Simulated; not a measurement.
# Si: a test of stability by relaxation

This session takes Si and sets out to disturb the structure and relax it again and break the symmetry and see whether a relaxation comes back.

Computed with an electronic-structure code (DFT LDA, scalar-relativistic, plane waves, PAW, unless a step's input says otherwise).

1 further run of the same task is left out (set aside as unsound or not needed).

### 1 The starting structure

It takes space group I4/mmm (No. 139, tetragonal). The conventional cell has a = 6.603 Å, b = 6.603 Å, c = 3.817 Å, α = 90.00°, β = 90.00°, γ = 90.00°. Around Si (site symmetry m2m) lie 4 Si at 2.33 to 2.36 Å.

Structure file:

```
Si
1.0
    -3.30127    3.30127    1.90836
     3.30127   -3.30127    1.90836
     3.30127    3.30127   -1.90836
Si
4
Cartesian
  1.1808 1.1808 0.0000
  2.1205 2.1205 1.9084
  2.1205 -2.1205 1.9084
  -2.1205 2.1205 1.9084
```

It goes back to an entry of the Materials Project, which need not be the stable form.

This cell was relaxed beforehand with the same method: volume 20.80 Å³/atom, gap on the mesh 0.20 eV.

### 2 The reference cell

Reference values: F = -2434.1372 eV; pressure 0.02 GPa; largest force 0.005 eV/Å; gap on the mesh 0.20 eV. It was computed beforehand with the settings of the runs below.

### 3 The disturbance

Cell sheared at random, sigma 0.06, atoms nudged by 0.01 Å. Displacements in the unstrained cell, with the mean shift removed:

| atom | ux (Å) | uy (Å) | uz (Å) |
| --- | --- | --- | --- |
| Si1 | -0.012 | -0.011 | -0.004 |
| Si2 | -0.003 | 0.009 | 0.000 |
| Si3 | 0.007 | -0.001 | -0.001 |
| Si4 | 0.008 | 0.002 | 0.005 |

Strain (xx, yy, zz, yz, xz, xy; engineering shear): (0.0314, 0.0896, -0.1210, 0.0064, 0.0405, 0.1362).

### 4 Single point of the disturbed structure

input.yaml

```yaml
crystal:
  lattice:
    - [-3.1416135728, 3.3782669467, 1.62128259]
    - [3.2188352156, -3.3660463054, 1.7337275272]
    - [3.5911397374, 3.81557247, -1.6001421581]
  atoms:
    - { symbol: Si, position: [0.1761181346, 0.1759250009, 0.3543061714] }
    - { symbol: Si, position: [0.8226526506, 0.8208351912, 0.643286438] }
    - { symbol: Si, position: [0.1782819934, 0.8218369695, 0.0008962133] }
    - { symbol: Si, position: [0.8229472214, 0.1814028384, 0.0015111772] }
basis:
  ecutwfc: 420
kpoints:
  mp_grid: { grid: [10, 10, 10] }
hamiltonian:
  xc: lda
scf:
  occupations: { method: gaussian, width: 0.03 }
output:
  forces: true
  stress: true
  eigenvalues: true
```

Started as:

```sh
$ dft run input.yaml --threads 2 --pin off --max-ram 5120MiB --backend cpu --events-out ev --progress --plain --runs-dir out
```

The program printed, cut to the lines that bear on the results:

```text
Warning: RAYON_NUM_THREADS=2 ignored (pool sized by the plan → 2); use --threads N
[...]
Pseudopotentials: kind: paw
Pseudopotential: Si, paw, valence charge 4, recommended cutoff 420 eV (normal), Si.paw
Functional definition: SPW92
[...]
Crystal: 4 atoms, lattice volume = 81.805 Å³
Basis set: ecut = 420 eV, 1609 PW (Γ)
Bands: 12, of which v1, the nominal top of the filled ones, is band 8 counted from 1 (7 counted from 0)
Symmetry: 1 space group operations
Space group: P1 (ITA 1), of the structure as read, at distance tolerance 4.3e-5 Å
k-points: 504 of 1000 (time reversal used)
[...]
SCF iter   1: F=—  HF=-2432.772128 eV  |F-HF|=—  |Δ(HF+E_count)|=         —  Δρ=5.11e-3  dr2=3.45e-2  ethr=1.77e-3  ⟨swp⟩=6.7  Hψ=46818  notcnv=0
[...]
SCF converged after 6 iterations
Free energy (F): -2432.761348 eV
[...]
E sigma→0 (E₀):  -2432.761048 eV
Entropy (-TS):   -0.000600 eV (-0.150 meV/atom)
Fermi energy:    6.146160 eV
[...]
--- Forces (eV/Å), atoms counted from 1 ---
  atom   1  Si    -0.58140769    -1.01414807     0.47856215
  atom   2  Si     0.76772621     1.04184803    -0.46684948
  atom   3  Si     1.78352514    -2.29980037    -0.52903323
  atom   4  Si    -1.96984415     2.27209786     0.51732131
[...]
--- Stress (GPa, compression-positive) ---
       -3.660245      -6.995708      -2.764967
       -6.995708      -7.963951      -0.272553
       -2.764967      -0.272553      25.825984
  P = ⅓ Tr σ = 4.7339 GPa (47.339 kbar)
--- Band table (eV; the first three rows and the last of 504) ---
  k-point 0: bands = ["-6.3964", "-3.1985", "-0.5111", "0.8231", "2.0093", "5.3705", "5.5836", "5.8660", "6.1833", "6.9436", "8.5602", "9.1363"]
[...]
```

Run time: 20 s. Hardware: 2 threads of Oxide Virtual Turin-like (Zen 5), shared host; peak memory 0.86 GiB.

### 5 Relaxation of the disturbed structure

Edit input.yaml of step 4 so:

```diff
@@ -22 +22,10 @@
   eigenvalues: true
+  write_density: true
+  write_potential: true
+  elf: true
+  volumetric_format: npy
+relax:
+  adjacent_minimum: "off"
+  f_tol: 0.01
+  max_steps: 80
+  cell: { stress_tol: 0.1 }
```

Started as:

```sh
$ dft run input.yaml --threads 2 --pin off --max-ram 5120MiB --backend cpu --events-out ev --progress --plain --runs-dir out
```

The program printed:

```text
Warning: RAYON_NUM_THREADS=2 ignored (pool sized by the plan → 2); use --threads N
Engine: dft, x86_64-unknown-linux-gnu
[... 3 set-up lines as earlier in the session ...]
  exchange = slater_x
  correlation = pw_c
Crystal: 4 atoms, lattice volume = 81.805 Å³
Basis set: ecut = 420 eV, 1609 PW (Γ)
Bands: 12, of which v1, the nominal top of the filled ones, is band 8 counted from 1 (7 counted from 0)
[... 2 set-up lines as earlier in the session ...]
k-points: 504 of 1000 (time reversal used)
Non-local potential: Si, projectors of the file, l = 0: 2, l = 1: 2, l = 2: 2
PAW form: soft (Blöchl's): semilocal exchange-correlation on the pseudo side does not see the compensation charge
PAW frozen core: Si, regenerated for the run's functional, and the local potential with it (the file was generated under x = pbe(κ = 0.804, μ = 0.2195149727645171), c = pbe(β = 0.06672455060314922))
PAW one-centre angular grid: Si, 110 points (default); XC on 64 Gauss nodes
Initial density: superposition of atomic densities (neutral atoms: chi_scale 0, normalization atom), corrected by the library's trained network
Initial wavefunctions: pseudopotential atomic-orbital guess
Functional: x = slater, c = lda
SCF iter   1: F=—  HF=-2432.772128 eV  |F-HF|=—  |Δ(HF+E_count)|=         —  Δρ=5.11e-3  dr2=3.45e-2  ethr=1.77e-3  ⟨swp⟩=6.7  Hψ=46818  notcnv=0
preconditioner: auto → Kerker (q_TF=auto, 2.079 Å⁻¹)  [metal: Δε(μ)=0.011 eV  Ē_g=7.627 eV  σ=0.030 eV  W_gap=0.20  n_scr=14 (ndim 8)  ℏωp=16.4 eV  f_vac=0.000  D(μ)=0.99/eV (n_scr^D=4)]
SCF iter   2: F=—  HF=-2432.764224 eV  |F-HF|=—  |Δ(HF+E_count)|=   7.90e-3  Δρ=2.71e-3  dr2=8.70e-3  ethr=2.16e-4  ⟨swp⟩=1.1  Hψ=10110  notcnv=0
SCF iter   3: F=—  HF=-2432.761391 eV  |F-HF|=—  |Δ(HF+E_count)|=   2.83e-3  Δρ=4.49e-4  dr2=2.11e-4  ethr=5.43e-5  ⟨swp⟩=2.9  Hψ=11752  notcnv=0  defer=12
SCF iter   4: F=—  HF=-2432.761347 eV  |F-HF|=—  |Δ(HF+E_count)|=   4.38e-5  Δρ=9.98e-5  dr2=1.45e-5  ethr=1.32e-6  ⟨swp⟩=2.1  Hψ=10090  notcnv=0  defer=12
SCF iter   5: F=—  HF=-2432.761348 eV  |F-HF|=—  |Δ(HF+E_count)|=   2.91e-7  Δρ=2.37e-5  dr2=9.08e-7  ethr=9.08e-8  ⟨swp⟩=2.0  Hψ=9494  notcnv=0  defer=12
SCF iter   6: F=-2432.761348 eV  HF=-2432.761348 eV  |F-HF|=7.90e-9  |Δ(HF+E_count)|=   4.20e-8  Δρ=3.23e-6  dr2=2.05e-8  ethr=6.25e-10  ⟨swp⟩=10.2  Hψ=49294  notcnv=0
SCF 1 converged in 6 iterations: F = -2432.761348 eV  dr2 = 2.05e-8
relax step   1: F+E_penalty+E_count = -2432.76134771 eV  Δ(F+E_penalty+E_count) = +0.000e0 eV  max|allowed force component| = 2.300e0 eV/Å  Δτ_max = 0.0000 Å  P = +4.734 GPa  Ω = 81.805 Å³  (6 SCF iters, dr2 threshold 1.00e-7 eV, accepted)
Crystal: 4 atoms, lattice volume = 82.399 Å³
Basis set: ecut = 420 eV, 1613 PW (Γ)
Initial density: handed on by an earlier stage of this run
Initial wavefunctions: those handed on with the density
iter 1 solved again at ethr=4.63e-4 eV; its pass at ethr=3.10e-3 eV (dr2=7.40e-2 eV) is discarded
SCF iter   1: F=—  HF=-2433.672219 eV  |F-HF|=—  |Δ(HF+E_count)|=         —  Δρ=7.36e-3  dr2=7.72e-2  ethr=4.63e-4  ⟨swp⟩=1.0  Hψ=53761  notcnv=0
preconditioner: auto → Kerker (q_TF=auto, 2.076 Å⁻¹)  [metal: Δε(μ)=0.007 eV  Ē_g=7.678 eV  σ=0.030 eV  W_gap=0.12  n_scr=16 (ndim 8)  ℏωp=16.4 eV  f_vac=0.000  D(μ)=0.44/eV (n_scr^D=0)]
SCF iter   2: F=—  HF=-2433.652740 eV  |F-HF|=—  |Δ(HF+E_count)|=   1.95e-2  Δρ=4.03e-3  dr2=2.33e-2  ethr=4.63e-4  ⟨swp⟩=1.0  Hψ=6062  notcnv=0
SCF iter   3: F=—  HF=-2433.644972 eV  |F-HF|=—  |Δ(HF+E_count)|=   7.77e-3  Δρ=4.57e-4  dr2=2.06e-4  ethr=1.46e-4  ⟨swp⟩=2.5  Hψ=11505  notcnv=0
SCF iter   4: F=—  HF=-2433.644958 eV  |F-HF|=—  |Δ(HF+E_count)|=   1.40e-5  Δρ=1.20e-4  dr2=3.25e-5  ethr=1.29e-6  ⟨swp⟩=2.6  Hψ=10015  notcnv=0
SCF iter   5: F=—  HF=-2433.644956 eV  |F-HF|=—  |Δ(HF+E_count)|=   2.64e-6  Δρ=4.00e-5  dr2=3.95e-6  ethr=2.03e-7  ⟨swp⟩=2.0  Hψ=9131  notcnv=0
SCF iter   6: F=-2433.644956 eV  HF=-2433.644956 eV  |F-HF|=7.70e-8  |Δ(HF+E_count)|=   4.71e-8  Δρ=1.14e-5  dr2=2.07e-7  ethr=2.50e-9  ⟨swp⟩=7.4  Hψ=44117  notcnv=0
SCF 2 converged in 6 iterations: F = -2433.644956 eV  dr2 = 2.07e-7
relax step   2: F+E_penalty+E_count = -2433.64495572 eV  Δ(F+E_penalty+E_count) = -8.836e-1 eV  max|allowed force component| = 9.060e-1 eV/Å  Δτ_max = 0.0313 Å  P = +1.530 GPa  Ω = 82.399 Å³  energy of the carried Pulay correction = -1.518e-4 eV  (6 SCF iters, dr2 threshold 4.00e-7 eV, accepted)
Crystal: 4 atoms, lattice volume = 81.522 Å³
Basis set: ecut = 420 eV, 1605 PW (Γ)
iter 1 solved again at ethr=2.82e-4 eV; its pass at ethr=3.10e-3 eV (dr2=4.51e-2 eV) is discarded
SCF iter   1: F=—  HF=-2434.053083 eV  |F-HF|=—  |Δ(HF+E_count)|=         —  Δρ=6.45e-3  dr2=4.87e-2  ethr=2.82e-4  ⟨swp⟩=1.0  Hψ=53281  notcnv=0
preconditioner: auto → Kerker (q_TF=auto, 2.080 Å⁻¹)  [metal: Δε(μ)=0.015 eV  Ē_g=7.813 eV  σ=0.030 eV  W_gap=0.28  n_scr=16 (ndim 8)  ℏωp=16.5 eV  f_vac=0.000  D(μ)=0.45/eV (n_scr^D=0)]
SCF iter   2: F=—  HF=-2434.041150 eV  |F-HF|=—  |Δ(HF+E_count)|=   1.19e-2  Δρ=3.62e-3  dr2=1.54e-2  ethr=2.82e-4  ⟨swp⟩=1.0  Hψ=6048  notcnv=0
SCF iter   3: F=—  HF=-2434.036084 eV  |F-HF|=—  |Δ(HF+E_count)|=   5.07e-3  Δρ=3.98e-4  dr2=1.60e-4  ethr=9.63e-5  ⟨swp⟩=2.4  Hψ=11422  notcnv=0
SCF iter   4: F=—  HF=-2434.036084 eV  |F-HF|=—  |Δ(HF+E_count)|=   3.87e-7  Δρ=9.88e-5  dr2=1.67e-5  ethr=1.00e-6  ⟨swp⟩=2.5  Hψ=9850  notcnv=0
SCF iter   5: F=—  HF=-2434.036082 eV  |F-HF|=—  |Δ(HF+E_count)|=   1.96e-6  Δρ=2.42e-5  dr2=9.57e-7  ethr=1.04e-7  ⟨swp⟩=2.8  Hψ=10190  notcnv=0
SCF iter   6: F=-2434.036082 eV  HF=-2434.036082 eV  |F-HF|=1.93e-8  |Δ(HF+E_count)|=   1.26e-7  Δρ=5.81e-6  dr2=6.59e-8  ethr=2.50e-9  ⟨swp⟩=10.0  Hψ=49212  notcnv=0
SCF 3 converged in 6 iterations: F = -2434.036082 eV  dr2 = 6.59e-8
relax step   3: F+E_penalty+E_count = -2434.03608248 eV  Δ(F+E_penalty+E_count) = -3.911e-1 eV  max|allowed force component| = 2.388e-1 eV/Å  Δτ_max = 0.0113 Å  P = +1.941 GPa  Ω = 81.522 Å³  energy of the carried Pulay correction = +7.264e-5 eV  (6 SCF iters, dr2 threshold 4.00e-7 eV, accepted)
[... 11 lines left out ...]
relax step   4: F+E_penalty+E_count = -2434.12691400 eV  Δ(F+E_penalty+E_count) = -9.083e-2 eV  max|allowed force component| = 1.023e-2 eV/Å  Δτ_max = 0.0325 Å  P = +0.561 GPa  Ω = 82.624 Å³  energy of the carried Pulay correction = -2.091e-4 eV  (6 SCF iters, dr2 threshold 4.00e-7 eV, accepted)
[... 10 lines left out ...]
relax step   5: F+E_penalty+E_count = -2434.12893076 eV  Δ(F+E_penalty+E_count) = -2.017e-3 eV  max|allowed force component| = 8.519e-3 eV/Å  Δτ_max = 0.0057 Å  P = -0.092 GPa  Ω = 83.225 Å³  energy of the carried Pulay correction = -3.611e-4 eV  (5 SCF iters, dr2 threshold 4.00e-7 eV, accepted)
[... 9 lines left out ...]
relax step   6: F+E_penalty+E_count = -2434.12906308 eV  Δ(F+E_penalty+E_count) = -1.323e-4 eV  max|allowed force component| = 6.009e-4 eV/Å  Δτ_max = 0.0007 Å  P = -0.002 GPa  Ω = 83.139 Å³  energy of the carried Pulay correction = -3.395e-4 eV  (4 SCF iters, dr2 threshold 1.31e-7 eV, accepted)
[... 9 lines left out ...]
relax step   7: F+E_penalty+E_count = -2434.13716064 eV  Δ(F+E_penalty+E_count) = -8.098e-3 eV  max|allowed force component| = 1.133e-3 eV/Å  Δτ_max = 0.0000 Å  P = +0.094 GPa  Ω = 83.139 Å³  stress off target by 2.49e-1 GPa  SCF on the basis re-selected at this cell (its energy is not comparable with the rows above)  (5 SCF iters)
[... 8 lines left out ...]
relax step   8: F+E_penalty+E_count = -2434.13723867 eV  Δ(F+E_penalty+E_count) = -7.804e-5 eV  max|allowed force component| = 6.732e-4 eV/Å  Δτ_max = 0.0008 Å  P = +0.004 GPa  Ω = 83.212 Å³  energy of the carried Pulay correction = -2.043e-5 eV  (3 SCF iters, dr2 threshold 1.55e-7 eV, accepted)
iter 1 solved again at ethr=1.13e-7 eV; its pass at ethr=3.10e-3 eV (dr2=1.80e-5 eV) is discarded
SCF iter   1: F=—  HF=-2434.137261 eV  |F-HF|=—  |Δ(HF+E_count)|=         —  Δρ=9.73e-6  dr2=7.95e-8  ethr=1.13e-7  ⟨swp⟩=3.0  Hψ=63269  notcnv=0
preconditioner: auto → none  [insulator: Δε(μ)=0.203 eV  Ē_g=7.749 eV  σ=0.030 eV  W_gap=1.00  n_scr=16 (ndim 8)  ℏωp=16.3 eV  f_vac=0.000  D(μ)=0.00/eV (n_scr^D=0)  ε∞_Penn≈5.4]
SCF iter   2: F=—  HF=-2434.137261 eV  |F-HF|=—  |Δ(HF+E_count)|=   7.24e-9  Δρ=4.62e-6  dr2=1.06e-8  ethr=4.97e-10  ⟨swp⟩=2.0  Hψ=9560  notcnv=0
SCF iter   3: F=—  HF=-2434.137261 eV  |F-HF|=—  |Δ(HF+E_count)|=   1.13e-9  Δρ=1.94e-6  dr2=2.01e-9  ethr=6.60e-11  ⟨swp⟩=2.0  Hψ=9290  notcnv=0
SCF iter   4: F=—  HF=-2434.137261 eV  |F-HF|=—  |Δ(HF+E_count)|=  3.52e-10  Δρ=3.34e-7  dr2=3.15e-10  ethr=1.25e-11  ⟨swp⟩=2.7  Hψ=9288  notcnv=0
SCF iter   5: F=-2434.137261 eV  HF=-2434.137261 eV  |F-HF|=4.55e-13  |Δ(HF+E_count)|=  9.46e-11  Δρ=6.17e-8  dr2=1.97e-12  ethr=1.00e-12  ⟨swp⟩=6.2  Hψ=28391  notcnv=0
SCF 9 converged in 5 iterations: F = -2434.137261 eV  dr2 = 1.97e-12
relax step   9: F+E_penalty+E_count = -2434.13726064 eV  Δ(F+E_penalty+E_count) = -2.197e-5 eV  max|allowed force component| = 7.427e-4 eV/Å  Δτ_max = 0.0000 Å  P = +0.004 GPa  Ω = 83.212 Å³  stress off target by 1.39e-2 GPa  SCF on the basis re-selected at this cell (its energy is not comparable with the rows above)  (5 SCF iters)
basis re-selected at this cell: Δ(F+E_penalty+E_count) = -2.197e-5 eV, ΔP = +0.000 GPa vs the last step (what re-selecting the basis moved, of the pressure what is left beyond the Pulay correction that the steps carried, after the strain that the cell walked since its last selection, with what the two solves' SCF thresholds leave and, on support functions, any second-order correction that the steps lacked; it is no measure of the basis error at this ecutwfc). This SCF's stress stands 1.39e-2 GPa from its target on what of the cell is left free (relax.cell.stress_tol is 1.00e-1 GPa) and its largest allowed force component is 7.43e-4 eV/Å (relax.f_tol is 1.00e-2 eV/Å): within both
SCF converged after 5 iterations
Free energy (F): -2434.137261 eV
Harris-Foulkes:  -2434.137261 eV  (|F-HF|=4.55e-13)
Internal energy: -2434.137261 eV  (E = F + TS)
E sigma→0 (E₀):  -2434.137261 eV
Fermi energy:    5.965068 eV
--- Per-component energies (eV) ---
  E_band       = 9.342366
  E_kinetic    = 162.520971
  E_local      = -140.219410  (includes V_loc(G=0)·N_el)
  E_nonlocal   = 108.531745
  E_hartree    = 39.360784
  E_xc         = -219.368038
  E_vxc        = -188.675764  (∫ρ·V_xc dr)
  E_paw        = -1944.608588  (= ΣΔE_a)
  E_vpaw       = -11.536772  (= ΣTr[D̂ρ^β])
  E_aug_tail   = 0.000023  (compensation charges beyond the density's cutoff)
  E_ewald      = -440.692071
  E_core_change = 0.337323  (= ΣΔE_core)
  E_smearing   = -0.000000  (= −TS)
  E_closure    = 0.000000  (closes the sum)
  Σ components = -2434.137261   (vs F -2434.137261, Δ=0.00e0)
--- Forces (eV/Å), atoms counted from 1 ---
  atom   1  Si     0.00071924     0.00063015     0.00004142
  atom   2  Si    -0.00069575    -0.00062707     0.00007569
  atom   3  Si    -0.00071718     0.00073966    -0.00009033
  atom   4  Si     0.00069370    -0.00074274    -0.00002678
  max |Σ_I F_I| component: 5.66e-9 eV/Å
--- Stress (GPa, compression-positive) ---
        0.000155      -0.001764      -0.001623
       -0.001764      -0.000683       0.000319
       -0.001623       0.000319       0.013686
  P = ⅓ Tr σ = 0.0044 GPa (0.044 kbar)
--- Band table (eV; the first three rows and the last of 504) ---
  k-point 0: bands = ["-6.3309", "-2.0180", "0.2290", "0.2296", "2.0132", "4.3637", "4.3637", "5.2975", "7.2420", "7.4222", "7.4224", "8.1278"]
  k-point 1: bands = ["-6.2749", "-2.2581", "0.2391", "0.2740", "2.3141", "4.2965", "4.3497", "4.9407", "7.0939", "7.4213", "7.8221", "8.0478"]
  k-point 2: bands = ["-6.1090", "-2.8196", "0.2890", "0.4017", "2.9822", "4.1430", "4.2743", "4.3138", "6.6636", "7.8726", "7.9093", "7.9393"]
  k-point 503: bands = ["-4.0810", "-4.0810", "-3.4044", "0.7041", "2.8835", "5.6504", "5.8657", "5.8666", "6.1413", "9.1660", "9.3430", "9.8686"]
--- Relaxed structure (7 steps of the walk, 7 accepted, 2 SCFs on fresh bases) ---
  F+E_penalty+E_count = -2434.13726064 eV   max|allowed force component| = 7.427e-4 eV/Å   (the final SCF, on the basis selected at the relaxed cell)
  cell:  # Å, volume = 83.2118 Å³
    - [-3.3023286669188443, 3.302403900048777, 1.907354764621355]
    - [3.3024203325097763, -3.3024092117354162, 1.9074315912350408]
    - [3.3025433740689487, 3.302615308860021, -1.9073800774334606]
  atoms:
    - { symbol: Si, position: [0.17878131937871833, 0.17878000197837476, 0.35757316196031463] }
    - { symbol: Si, position: [0.8212023483559772, 0.8212034768603917, 0.6424265917915831] }
    - { symbol: Si, position: [0.1787871158386395, 0.8212211063252424, -3.0129237895870178e-6] }
    - { symbol: Si, position: [0.8212292164266648, 0.17879541483599087, 3.25907189146086e-6] }
```

Run time: 2.9 min. Hardware: 2 threads of Oxide Virtual Turin-like (Zen 5), shared host; peak memory 0.97 GiB.

The steps of the relaxation:

```csv
step,E - E(step 1) (eV/cell),largest force component (eV/Å),pressure (GPa),volume (Å³)
1,0.0000,2.2998,4.73,81.80
2,-0.8836,0.9060,1.53,82.40
3,-1.2747,0.2388,1.94,81.52
4,-1.3656,0.0102,0.56,82.62
5,-1.3676,0.0085,-0.09,83.22
6,-1.3677,0.0006,0.00,83.14
7,-1.3758,0.0011,0.09,83.14
8,-1.3759,0.0007,0.00,83.21
9,-1.3759,0.0007,0.00,83.21
```

Step 1 is the start. Steps 7, 9 each repeat the geometry before them on a plane-wave basis chosen anew, so the energy can jump there without any move.

|  | before | after | change |
| --- | --- | --- | --- |
| a (Å) | 4.890 | 5.045 | +3.2 % |
| b (Å) | 4.970 | 5.045 | +1.5 % |
| c (Å) | 5.479 | 5.045 | -7.9 % |
| α (°) | 98.57 | 98.22 | -0.4 % |
| β (°) | 92.11 | 98.22 | +6.6 % |
| γ (°) | 140.21 | 135.57 | -3.3 % |
| volume (Å³/atom) | 20.45 | 20.80 | +1.7 % |
| shortest distance (Å) | 2.114 | 2.326 | +10.0 % |
| space group (0.01 Å) | P1 | I4/mmm | changed |

Axes a, b and c in the maps are those of this run's conventional cell (a, b, c = 6.605, 6.605, 3.815 Å).

Density in a lattice plane of the grid's cell (edges 6.60 and 6.61 Å, at 0.000 of the third edge), which holds Si.

Ten even steps from ' ' (0.02 e/Å³) to '@' (0.55 e/Å³):
```
====**%%@@@@##++::..          ..::++##@@@@%%**==
**####********++--..          ..--++********####
@@@@%%==..::==++--..          ..--++==::..==%%@@
@@@@%%--....==**==::..      ..::==**==....--%%@@
######++====****==::..      ..::==****====++####
======++++++++==--..          ..--==++++++++====
..::::::------::....          ....::------::::::
      ............              ............    
                                                
                                                
                                                
      ............              ............    
..::::::------::....          ....::------::::::
======++++++++==--..          ..--==++++++++====
######++====****==::..      ..::==****====++####
@@@@%%--....==**==::..      ..::==**==....--%%@@
@@@@%%==..::==++--..          ..--++==::..==%%@@
**####********++--..          ..--++********####
====**%%@@@@##++::..          ..::++##@@@@%%**==
----++##@@@@##==::..          ..::==##@@@@##++--
```
Columns run along the first of these edges and rows up along the second, over one cell in 24 and 20 even steps from the bottom left corner. Atoms in the plane (fractional): Si at (0.18, 0.18), Si at (0.82, 0.82), Si at (0.82, 0.18), Si at (0.18, 0.82).

ELF in the same plane.

Ten even steps from ' ' (0.01) to '@' (0.95):
```
====**%%@@@@@@%%**--..      ..--**%%@@@@@@%%**==
####**++++******++--..      ..--++******++++**##
@@@@##----::::====--..      ..--====::------##@@
@@@@##--------++++--..      ..--++++--------##@@
@@@@%%==::--++**++--..      ..--++**++--::==%%@@
%%%%##++==++****++--..      ..--++****++==++##%%
++++======++++==--..          ..--==++++======++
::::::::::::::::..              ..::::::::::::::
                                                
                                                
                                                
::::::::::::::::..              ..::::::::::::::
++++======++++==--..          ..--==++++======++
%%%%##++==++****++--..      ..--++****++==++##%%
@@@@%%==::--++**++--..      ..--++**++--::==%%@@
@@@@##--------++++--..      ..--++++--------##@@
@@@@##------::====--..      ..--====::::----##@@
####**++++******++--..      ..--++******++++**##
====**%%@@@@@@%%**--..      ..--**%%@@@@@@%%**==
::--**%%@@@@@@%%##==..      ..==##%%@@@@@@%%**--
```
Columns run along the first of these edges and rows up along the second, over one cell in 24 and 20 even steps from the bottom left corner. Atoms in the plane (fractional): Si at (0.18, 0.18), Si at (0.82, 0.82), Si at (0.82, 0.18), Si at (0.18, 0.82).

Both are smooth fields of the valence electrons: close to the nuclei they are not physical.

Outside the cores ELF peaks at 0.95 on the Si–Si line, 1.1 Å from Si.

(Continued in part 2 of 3.)
